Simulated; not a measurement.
# GaN2H (triplet): one geometry, many settings at a displaced geometry (v1)

Aim: run GaN2H (triplet) at one geometry under a spread of methods and options, and see what each costs and gives.

The runs use an electronic-structure code, Gaussian basis; the settings change from run to run.

34 further runs of the same task are left out: 4 for a known fault of the program, 11 that didn't finish, 19 set aside as unsound or not needed.

### Step 1. The system

The geometry is a PBE0/def2-TZVP stationary point (not a proven minimum) with its atoms shifted at random (size 0.040 Å). No spin-orbit coupling is included. The filled d shell of Ga may be among the frozen orbitals whatever the setting's name suggests; the logs give the count.

4 atoms, charge 0, spin multiplicity 3.

Atoms are counted from 1 here; the program's logs count them from 0.

Bond lengths: Ga1–N2 1.941 Å, N2–N3 1.249 Å, N3–H4 0.966 Å. Angles: Ga1–N2–N3 163.2°, N2–N3–H4 124.6°.

### Step 2. MP2 on UHF/cc-pVDZ

The input, in.yaml:

```yaml
crystal:
  periodic: [false, false, false]
  atoms:
    - {symbol: Ga, position_ang: [0.002349, -0.130253, 2.238262]}
    - {symbol: N, position_ang: [0.001556, 0.009123, 0.302567]}
    - {symbol: N, position_ang: [0.049477, -0.262735, -0.915391]}
    - {symbol: H, position_ang: [-0.053383, 0.383865, -1.625437]}
basis:
  gaussian: {orbitals: cc-pVDZ}
magnetization: {spin_polarized: true, initial_magnetization: 2}
correlation: {method: mp2, electrons: outside_noble_gas}
```

Started as:

```bash
dft run in.yaml --threads 1 --pin off --events-out ev --progress --plain --max-ram 2393MiB
```

The log of the run:

```text
Functional definition: HF
  name "HF"
  cite "Fock, Z. Phys. 61, 126 (1930) doi:10.1007/BF01340294"
  parent pbe
  exchange = exact_x
  correlation = 0
640 factors; integrals over basis functions are off by at most 1.3e-3 eV
mean field evaluation 1: about -55309.0632 eV, gradient 1.5e1 eV
mean field evaluation 2: about -55309.0691 eV, gradient 1.5e1 eV
mean field evaluation 4: about -55310.5799 eV, gradient 2.2e0 eV
mean field evaluation 8: about -55310.6583 eV, gradient 2.6e-1 eV
mean field evaluation 16: about -55310.4228 eV, gradient 1.7e0 eV
mean field -55310.66479549 eV, -2032.6294403190 hartree, gradient 2.3e-6 eV, S^2 2.033542; 2 other end points of the search recorded, 0 dependent functions left out
16 core orbitals not correlated, not the lowest: weight in the atoms' cores, before any rotation towards them, 0.777 or more for the frozen orbitals, at most 0.248 for the correlated occupied ones
reference -55310.66479549 eV, -2032.6294403190 hartree; 8, 6 occupied and 36, 38 virtual orbitals, 640 factors
second order -9.27026159 eV of doubles, -0.00000000 eV of singles
Total energy: -55319.93505708 eV, -2032.9701161488 hartree
```

It took 1.2 s on 1 thread of Arm Neoverse V2, shared host.

From the report: ⟨S²⟩ of the determinant 2.034 (pure triplet: 2.00).

### Step 3. BCCD on ROHF/6-31G

in.yaml, as its differences from that of step 2:

```diff
@@ -8,4 +8,5 @@
 basis:
-  gaussian: {orbitals: cc-pVDZ}
-magnetization: {spin_polarized: true, initial_magnetization: 2}
-correlation: {method: mp2, electrons: outside_noble_gas}
+  gaussian: {orbitals: 6-31G}
+magnetization: {spin_polarized: false, initial_magnetization: 2}
+correlation: {method: bccd, electrons: valence}
+scf: {lower_state_search: light}
```

Launched as before.

The log of the run (excerpt; [...] marks lines left out):

```text
Functional definition: HF
  name "HF"
  cite "Fock, Z. Phys. 61, 126 (1930) doi:10.1007/BF01340294"
  parent pbe
[...]
551 factors; integrals over basis functions are off by at most 4.6e-4 eV
[...]
mean field -55301.07639030 eV, -2032.2770729275 hartree, gradient 1.6e-6 eV, S^2 2.000000; 6 other end points of the search recorded, 0 dependent functions left out
[...]
determinant -55301.07639030 eV, -2032.2770729275 hartree, with singles and doubles -55312.31548352 eV, -2032.6901019852 hartree
determinant -55298.52256022 eV, -2032.1832214031 hartree, with singles and doubles -55309.93853107 eV, -2032.6027505938 hartree
determinant -55298.48952833 eV, -2032.1820075038 hartree, with singles and doubles -55310.31877138 eV, -2032.6167241677 hartree
determinant -55297.76256428 eV, -2032.1552920675 hartree, with singles and doubles -55309.57750686 eV, -2032.5894831989 hartree
11 core orbitals not correlated: weight in the atoms' cores, before any rotation towards them, 1.000 or more for the frozen orbitals, at most 0.000 for the correlated occupied ones
reference -55301.07639030 eV, -2032.2770729275 hartree; 13, 11 occupied and 25, 27 virtual orbitals, 551 factors
second order -10.94242481 eV of doubles, -0.14021870 eV of singles
cycle   1  -11.17743881 eV  change    6.2e-2 eV  update   2.4e-2
[...]
cycle  11  -11.18719079 eV  change   -1.1e-5 eV  update   1.6e-5
Total energy: -55312.26358109 eV, -2032.6881946062 hartree
```

Run time: 7 s. Hardware: 1 thread of Arm Neoverse V2, shared host.

From the report: correlation -11.1872 eV; largest double amplitude 0.07.

### Step 4. MP2 on UHF/STO-3G

in.yaml, as its differences from that of step 3:

```diff
@@ -8,5 +8,6 @@
 basis:
-  gaussian: {orbitals: 6-31G}
-magnetization: {spin_polarized: false, initial_magnetization: 2}
-correlation: {method: bccd, electrons: valence}
-scf: {lower_state_search: light}
+  gaussian: {orbitals: STO-3G}
+magnetization: {spin_polarized: true, initial_magnetization: 2}
+correlation: {method: mp2, electrons: outside_noble_gas}
+accuracy: high
+output: {forces: true}
```

Same command.

The log of the run (excerpt; [...] marks lines left out):

```text
Functional definition: HF
  name "HF"
  cite "Fock, Z. Phys. 61, 126 (1930) doi:10.1007/BF01340294"
  parent pbe
[...]
424 factors; integrals over basis functions are off by at most 7.0e-9 eV
[...]
mean field -54667.31473340 eV, -2008.9867616157 hartree, gradient 1.2e-8 eV, S^2 3.138007; 16 other end points of the search recorded, 0 dependent functions left out
16 core orbitals not correlated, not the lowest: weight in the atoms' cores, before any rotation towards them, 0.236 or more for the frozen orbitals, at most 0.077 for the correlated occupied ones
reference -54667.31473340 eV, -2008.9867616157 hartree; 8, 6 occupied and 5, 7 virtual orbitals, 424 factors
second order -2.41273519 eV of doubles, -0.00000000 eV of singles
[...]
Total energy: -54669.72746859 eV, -2009.0754279986 hartree
Atom 0 at     0.002349    -0.130253     2.238262 Å, force    -0.018838     0.263110    -2.224627 eV/Å
Atom 1 at     0.001556     0.009123     0.302567 Å, force    -0.114019     0.543142     2.906305 eV/Å
Atom 2 at     0.049477    -0.262735    -0.915391 Å, force     0.930952    -5.775273     3.234699 eV/Å
Atom 3 at    -0.053383     0.383865    -1.625437 Å, force    -0.798096     4.969020    -3.916376 eV/Å
Dipole moment:    -0.033109     0.245197    -0.902216 e Å
```

Run time: 4 s. Hardware: 1 thread of Arm Neoverse V2, shared host.

From the report: ⟨S²⟩ of the determinant 3.138 (pure triplet: 2.00). The determinant is far from a pure spin state, so its energy mixes those of several spin states (harmless only where they are near-degenerate, as at dissociation).

### Step 5. BCCD(T) on ROHF/cc-pVDZ

The input, in.yaml:

```yaml
crystal:
  periodic: [false, false, false]
  atoms:
    - {symbol: Ga, position_ang: [0.002349, -0.130253, 2.238262]}
    - {symbol: N, position_ang: [0.001556, 0.009123, 0.302567]}
    - {symbol: N, position_ang: [0.049477, -0.262735, -0.915391]}
    - {symbol: H, position_ang: [-0.053383, 0.383865, -1.625437]}
basis:
  gaussian: {orbitals: cc-pVDZ, point_charges: [{charge: -0.50, position_ang: [4.824, 0.790, -0.730]}]}
magnetization: {spin_polarized: false, initial_magnetization: 2}
correlation: {method: bccd_t, electrons: outside_noble_gas}
```

Same command.

The log of the run (excerpt; [...] marks lines left out):

```text
Functional definition: HF
  name "HF"
  cite "Fock, Z. Phys. 61, 126 (1930) doi:10.1007/BF01340294"
  parent pbe
[...]
640 factors; integrals over basis functions are off by at most 1.3e-3 eV
[...]
mean field -55310.32595540 eV, -2032.6169881753 hartree, gradient 2.5e-6 eV, S^2 2.000000; 6 other end points of the search recorded, 0 dependent functions left out
[...]
determinant -55310.32595540 eV, -2032.6169881753 hartree, with singles and doubles -55320.71468609 eV, -2032.9987669867 hartree
determinant -55308.27705005 eV, -2032.5416922925 hartree, with singles and doubles -55318.74696407 eV, -2032.9264545361 hartree
determinant -55307.83579328 eV, -2032.5254764056 hartree, with singles and doubles -55318.25008595 eV, -2032.9081946021 hartree
determinant -55307.83384186 eV, -2032.5254046922 hartree, with singles and doubles -55318.34930168 eV, -2032.9118407128 hartree
16 core orbitals not correlated, not the lowest: weight in the atoms' cores, before any rotation towards them, 0.859 or more for the frozen orbitals, at most 0.189 for the correlated occupied ones
reference -55310.32595540 eV, -2032.6169881753 hartree; 8, 6 occupied and 36, 38 virtual orbitals, 640 factors
second order -9.55193140 eV of doubles, -0.19208411 eV of singles
cycle   1  -10.33819109 eV  change    5.1e-2 eV  update   2.4e-2
[...]
cycle  12  -10.35630906 eV  change   -1.2e-6 eV  update   1.5e-5
perturbative correction -0.43885583 eV, -0.0161276545 hartree
Total energy: -55321.12112029 eV, -2033.0137031680 hartree
```

It took 9 s on 1 thread of Arm Neoverse V2, shared host.

From the report: correlation -10.7952 eV; largest double amplitude 0.07.

### Step 6. CCSD/6-31G

The input, in.yaml:

```yaml
crystal:
  periodic: [false, false, false]
  atoms:
    - {symbol: Ga, position_ang: [0.002349, -0.130253, 2.238262]}
    - {symbol: N, position_ang: [0.001556, 0.009123, 0.302567]}
    - {symbol: N, position_ang: [0.049477, -0.262735, -0.915391]}
    - {symbol: H, position_ang: [-0.053383, 0.383865, -1.625437]}
basis:
  gaussian: {orbitals: 6-31G}
magnetization: {spin_polarized: true, initial_magnetization: 2}
hamiltonian: {xc: {name: B3LYP}}
correlation: {method: ccsd, electrons: outside_noble_gas}
```

The command is unchanged.

The log of the run (excerpt; [...] marks lines left out):

```text
Functional definition: B3LYP
  name "B3LYP"
  cite "Stephens, Devlin, Chabalowski & Frisch, J. Phys. Chem. 98, 11623 (1994) doi:10.1021/j100096a001"
  cite "Becke, Phys. Rev. A 38, 3098 (1988) doi:10.1103/PhysRevA.38.3098"
  cite "Lee, Yang & Parr, Phys. Rev. B 37, 785 (1988) doi:10.1103/PhysRevB.37.785"
  cite "Vosko, Wilk & Nusair, Can. J. Phys. 58, 1200 (1980) doi:10.1139/p80-159"
[...]
551 factors; integrals over basis functions are off by at most 4.6e-4 eV
[...]
mean field -55362.96727982 eV, -2034.5515211663 hartree, gradient 4.3e-6 eV, S^2 2.005359; 1 other end points of the search recorded, 0 dependent functions left out
16 core orbitals not correlated, not the lowest: weight in the atoms' cores, before any rotation towards them, 0.984 or more for the frozen orbitals, at most 0.019 for the correlated occupied ones
reference -55300.50772681 eV, -2032.2561749300 hartree; 8, 6 occupied and 25, 27 virtual orbitals, 551 factors
second order -7.09305385 eV of doubles, -0.41633790 eV of singles
cycle   1  -6.95770434 eV  change    5.4e-1 eV  update   1.2e-1
[...]
cycle  12  -7.40996383 eV  change    6.4e-6 eV  update   1.2e-5
Total energy: -55307.91769064 eV, -2032.5284860780 hartree
```

It took 2.9 s on 1 thread of Arm Neoverse V2, shared host.

From the report: ⟨S²⟩ of the determinant 2.005 (pure triplet: 2.00); correlation -7.4100 eV; T1 0.016; largest double amplitude 0.07. The orbitals are Kohn-Sham ones, so correlation energy and T1 don't compare with those on Hartree-Fock orbitals.

### Step 7. HF/cc-pVDZ

The input, in.yaml:

```yaml
crystal:
  periodic: [false, false, false]
  atoms:
    - {symbol: Ga, position_ang: [0.002349, -0.130253, 2.238262]}
    - {symbol: N, position_ang: [0.001556, 0.009123, 0.302567]}
    - {symbol: N, position_ang: [0.049477, -0.262735, -0.915391]}
    - {symbol: H, position_ang: [-0.053383, 0.383865, -1.625437]}
basis:
  gaussian: {orbitals: cc-pVDZ, point_charges: [{charge: 1.00, position_ang: [2.565, -0.201, -0.919]}]}
magnetization: {spin_polarized: false, initial_magnetization: 2}
hamiltonian: {xc: hf, pseudopotentials: {relativity: none}}
accuracy: high
scf: {lower_state_search: off}
output: {orbitals: {seedname: orbitals}}
```

Launched as before.

The log of the run:

```text
Functional definition: HF
  name "HF"
  cite "Fock, Z. Phys. 61, 126 (1930) doi:10.1007/BF01340294"
  parent pbe
  exchange = exact_x
  correlation = 0
these checks for a lower state are left out or cut short: stability, starts, cluster_reference, orbital_swaps, neighbouring_geometries, increment
1249 factors; integrals over basis functions are off by at most 4.4e-9 eV
mean field evaluation 1: about -55309.5591 eV, gradient 2.1e1 eV
mean field evaluation 2: about -55309.5671 eV, gradient 2.1e1 eV
mean field evaluation 4: about -55311.0898 eV, gradient 3.9e0 eV
mean field evaluation 8: about -55311.1931 eV, gradient 2.4e-1 eV
mean field evaluation 16: about -55311.1972 eV, gradient 1.3e-8 eV
mean field -55311.19716049 eV, -2032.6490043719 hartree, gradient 1.3e-8 eV, S^2 2.000000; 0 other end points of the search recorded, 0 dependent functions left out
reference -55311.19716049 eV, -2032.6490043719 hartree; 24, 22 occupied and 36, 38 virtual orbitals, 1249 factors
Total energy: -55311.19716049 eV, -2032.6490043719 hartree
Checks for a lower state left out: stability, starts, cluster_reference, orbital_swaps, neighbouring_geometries, increment
```

It took 1.2 s on 1 thread of Arm Neoverse V2, shared host.

### Step 8. HF/cc-pVDZ

in.yaml, as its differences from that of step 7:

```diff
@@ -8,5 +8,5 @@
 basis:
-  gaussian: {orbitals: cc-pVDZ, point_charges: [{charge: 1.00, position_ang: [2.565, -0.201, -0.919]}]}
-magnetization: {spin_polarized: false, initial_magnetization: 2}
-hamiltonian: {xc: hf, pseudopotentials: {relativity: none}}
+  gaussian: {orbitals: cc-pVDZ}
+magnetization: {spin_polarized: true, initial_magnetization: 2}
+hamiltonian: {xc: hf}
 accuracy: high
```

Launched as before.

The log of the run:

```text
Functional definition: HF
  name "HF"
  cite "Fock, Z. Phys. 61, 126 (1930) doi:10.1007/BF01340294"
  parent pbe
  exchange = exact_x
  correlation = 0
these checks for a lower state are left out or cut short: stability, starts, cluster_reference, orbital_swaps, neighbouring_geometries, increment
1249 factors; integrals over basis functions are off by at most 4.4e-9 eV
mean field evaluation 1: about -55309.0614 eV, gradient 1.5e1 eV
mean field evaluation 2: about -55309.0690 eV, gradient 1.5e1 eV
mean field evaluation 4: about -55310.5803 eV, gradient 2.2e0 eV
mean field evaluation 8: about -55310.6585 eV, gradient 2.6e-1 eV
mean field evaluation 16: about -55310.6650 eV, gradient 3.3e-8 eV
mean field -55310.66496097 eV, -2032.6294464003 hartree, gradient 3.3e-8 eV, S^2 2.033542; 0 other end points of the search recorded, 0 dependent functions left out
reference -55310.66496097 eV, -2032.6294464003 hartree; 24, 22 occupied and 36, 38 virtual orbitals, 1249 factors
Total energy: -55310.66496097 eV, -2032.6294464003 hartree
Checks for a lower state left out: stability, starts, cluster_reference, orbital_swaps, neighbouring_geometries, increment
```

It took 1.4 s on 1 thread of Arm Neoverse V2, shared host.

From the report: ⟨S²⟩ of the determinant 2.034 (pure triplet: 2.00).

### Step 9. CASSCF(6,7)/6-31G

The input, in.yaml:

```yaml
crystal:
  periodic: [false, false, false]
  atoms:
    - {symbol: Ga, position_ang: [0.002349, -0.130253, 2.238262]}
    - {symbol: N, position_ang: [0.001556, 0.009123, 0.302567]}
    - {symbol: N, position_ang: [0.049477, -0.262735, -0.915391]}
    - {symbol: H, position_ang: [-0.053383, 0.383865, -1.625437]}
basis:
  gaussian: {orbitals: 6-31G}
magnetization: {spin_polarized: false, initial_magnetization: 2}
hamiltonian: {pseudopotentials: {relativity: scalar}}
correlation: {active_space: {window: {electrons: 6, orbitals: 7}}}
```

Same command.

The log of the run:

```text
Functional definition: HF
  name "HF"
  cite "Fock, Z. Phys. 61, 126 (1930) doi:10.1007/BF01340294"
  parent pbe
  exchange = exact_x
  correlation = 0
555 factors; integrals over basis functions are off by at most 2.5e-4 eV
mean field evaluation 1: about -55715.7511 eV, gradient 1.8e1 eV
mean field evaluation 2: about -55715.8465 eV, gradient 1.8e1 eV
mean field evaluation 4: about -55716.8806 eV, gradient 4.7e0 eV
mean field evaluation 8: about -55716.9850 eV, gradient 4.5e-1 eV
mean field evaluation 16: about -55716.9999 eV, gradient 2.4e-6 eV
mean field evaluation 32: about -55714.9133 eV, gradient 3.0e0 eV
mean field -55716.99994005 eV, -2047.5619814578 hartree, gradient 2.7e-6 eV, S^2 2.000000; 3 other end points of the search recorded, 0 dependent functions left out
reference -55716.99994005 eV, -2047.5619814578 hartree; 24, 22 occupied and 25, 27 virtual orbitals, 555 factors
state -55718.70169351 eV, -2047.6245197439 hartree
Total energy: -55718.70169351 eV, -2047.6245197439 hartree
Relativity: scalar
```

Run time: 8 s. Hardware: 1 thread of Arm Neoverse V2, shared host.

From the report: 1,225 determinants; active occupations 1.95, 1.95, 1.02, 1.02, 0.03, 0.02, 0.01.

### Step 10. MP2 on UHF/STO-3G

The input, in.yaml:

```yaml
crystal:
  periodic: [false, false, false]
  atoms:
    - {symbol: Ga, position_ang: [0.002349, -0.130253, 2.238262]}
    - {symbol: N, position_ang: [0.001556, 0.009123, 0.302567]}
    - {symbol: N, position_ang: [0.049477, -0.262735, -0.915391]}
    - {symbol: H, position_ang: [-0.053383, 0.383865, -1.625437]}
basis:
  gaussian: {orbitals: STO-3G}
magnetization: {spin_polarized: true, initial_magnetization: 2}
correlation: {method: mp2, electrons: all}
```

Launched as before.

The log of the run (excerpt; [...] marks lines left out):

```text
Functional definition: HF
  name "HF"
  cite "Fock, Z. Phys. 61, 126 (1930) doi:10.1007/BF01340294"
  parent pbe
[...]
324 factors; integrals over basis functions are off by at most 4.6e-5 eV
[...]
mean field -54667.31455456 eV, -2008.9867550434 hartree, gradient 1.6e-10 eV, S^2 3.138004; 16 other end points of the search recorded, 0 dependent functions left out
reference -54667.31455456 eV, -2008.9867550434 hartree; 24, 22 occupied and 5, 7 virtual orbitals, 324 factors
second order -2.68491244 eV of doubles, -0.00000000 eV of singles
Total energy: -54669.99946700 eV, -2009.0854237556 hartree
```

It took 3.4 s on 1 thread of Arm Neoverse V2, shared host.

From the report: ⟨S²⟩ of the determinant 3.138 (pure triplet: 2.00). The determinant is far from a pure spin state, so its energy mixes those of several spin states (harmless only where they are near-degenerate, as at dissociation).

### Step 11. The runs in one table

Where basis and cores are those of an earlier UCCSDT(Q)/cc-pVDZ run (-55321.2063 eV), and the state is the same kind, the miss against it is given.

| level | correlated | functions | energy (eV) | from UCCSDT(Q) (meV) | time |
| --- | --- | --- | --- | --- | --- |
| MP2 on UHF/cc-pVDZ | outside noble gas | 60 | -55319.9351 | 1271.2 | 1.2 s |
| BCCD on ROHF/6-31G | valence | 49 | -55312.2636 |  | 7 s |
| MP2 on UHF/STO-3G | outside noble gas | 29 | -54669.7275 |  | 4 s |
| BCCD(T) on ROHF/cc-pVDZ (beside a point charge) | outside noble gas | 60 | -55321.1211 |  | 9 s |
| CCSD/6-31G (on B3LYP orbitals) | outside noble gas | 49 | -55307.9177 |  | 2.9 s |
| HF/cc-pVDZ (beside a point charge) |  | 60 | -55311.1972 |  | 1.2 s |
| HF/cc-pVDZ |  | 60 | -55310.6650 | 10541.3 | 1.4 s |
| CASSCF(6,7)/6-31G (relativity set) |  | 49 | -55718.7017 |  | 8 s |
| MP2 on UHF/STO-3G | all | 29 | -54669.9995 |  | 3.4 s |

### Step 12. Results

```
quantity                                                 value
    runs                                                     9
quickest                             MP2 on UHF/cc-pVDZ, 1.2 s
 slowest  BCCD(T) on ROHF/cc-pVDZ (beside a point charge), 9 s
```

**Reading.** Total energies in different bases, with other cores or another treatment of relativity can't be set against each other. BCCD(T) on ROHF/cc-pVDZ (beside a point charge) took 8 times as long as MP2 on UHF/cc-pVDZ; the jobs differ in more than the method. Hartree-Fock, CASSCF and CASCI lack dynamic correlation by design.
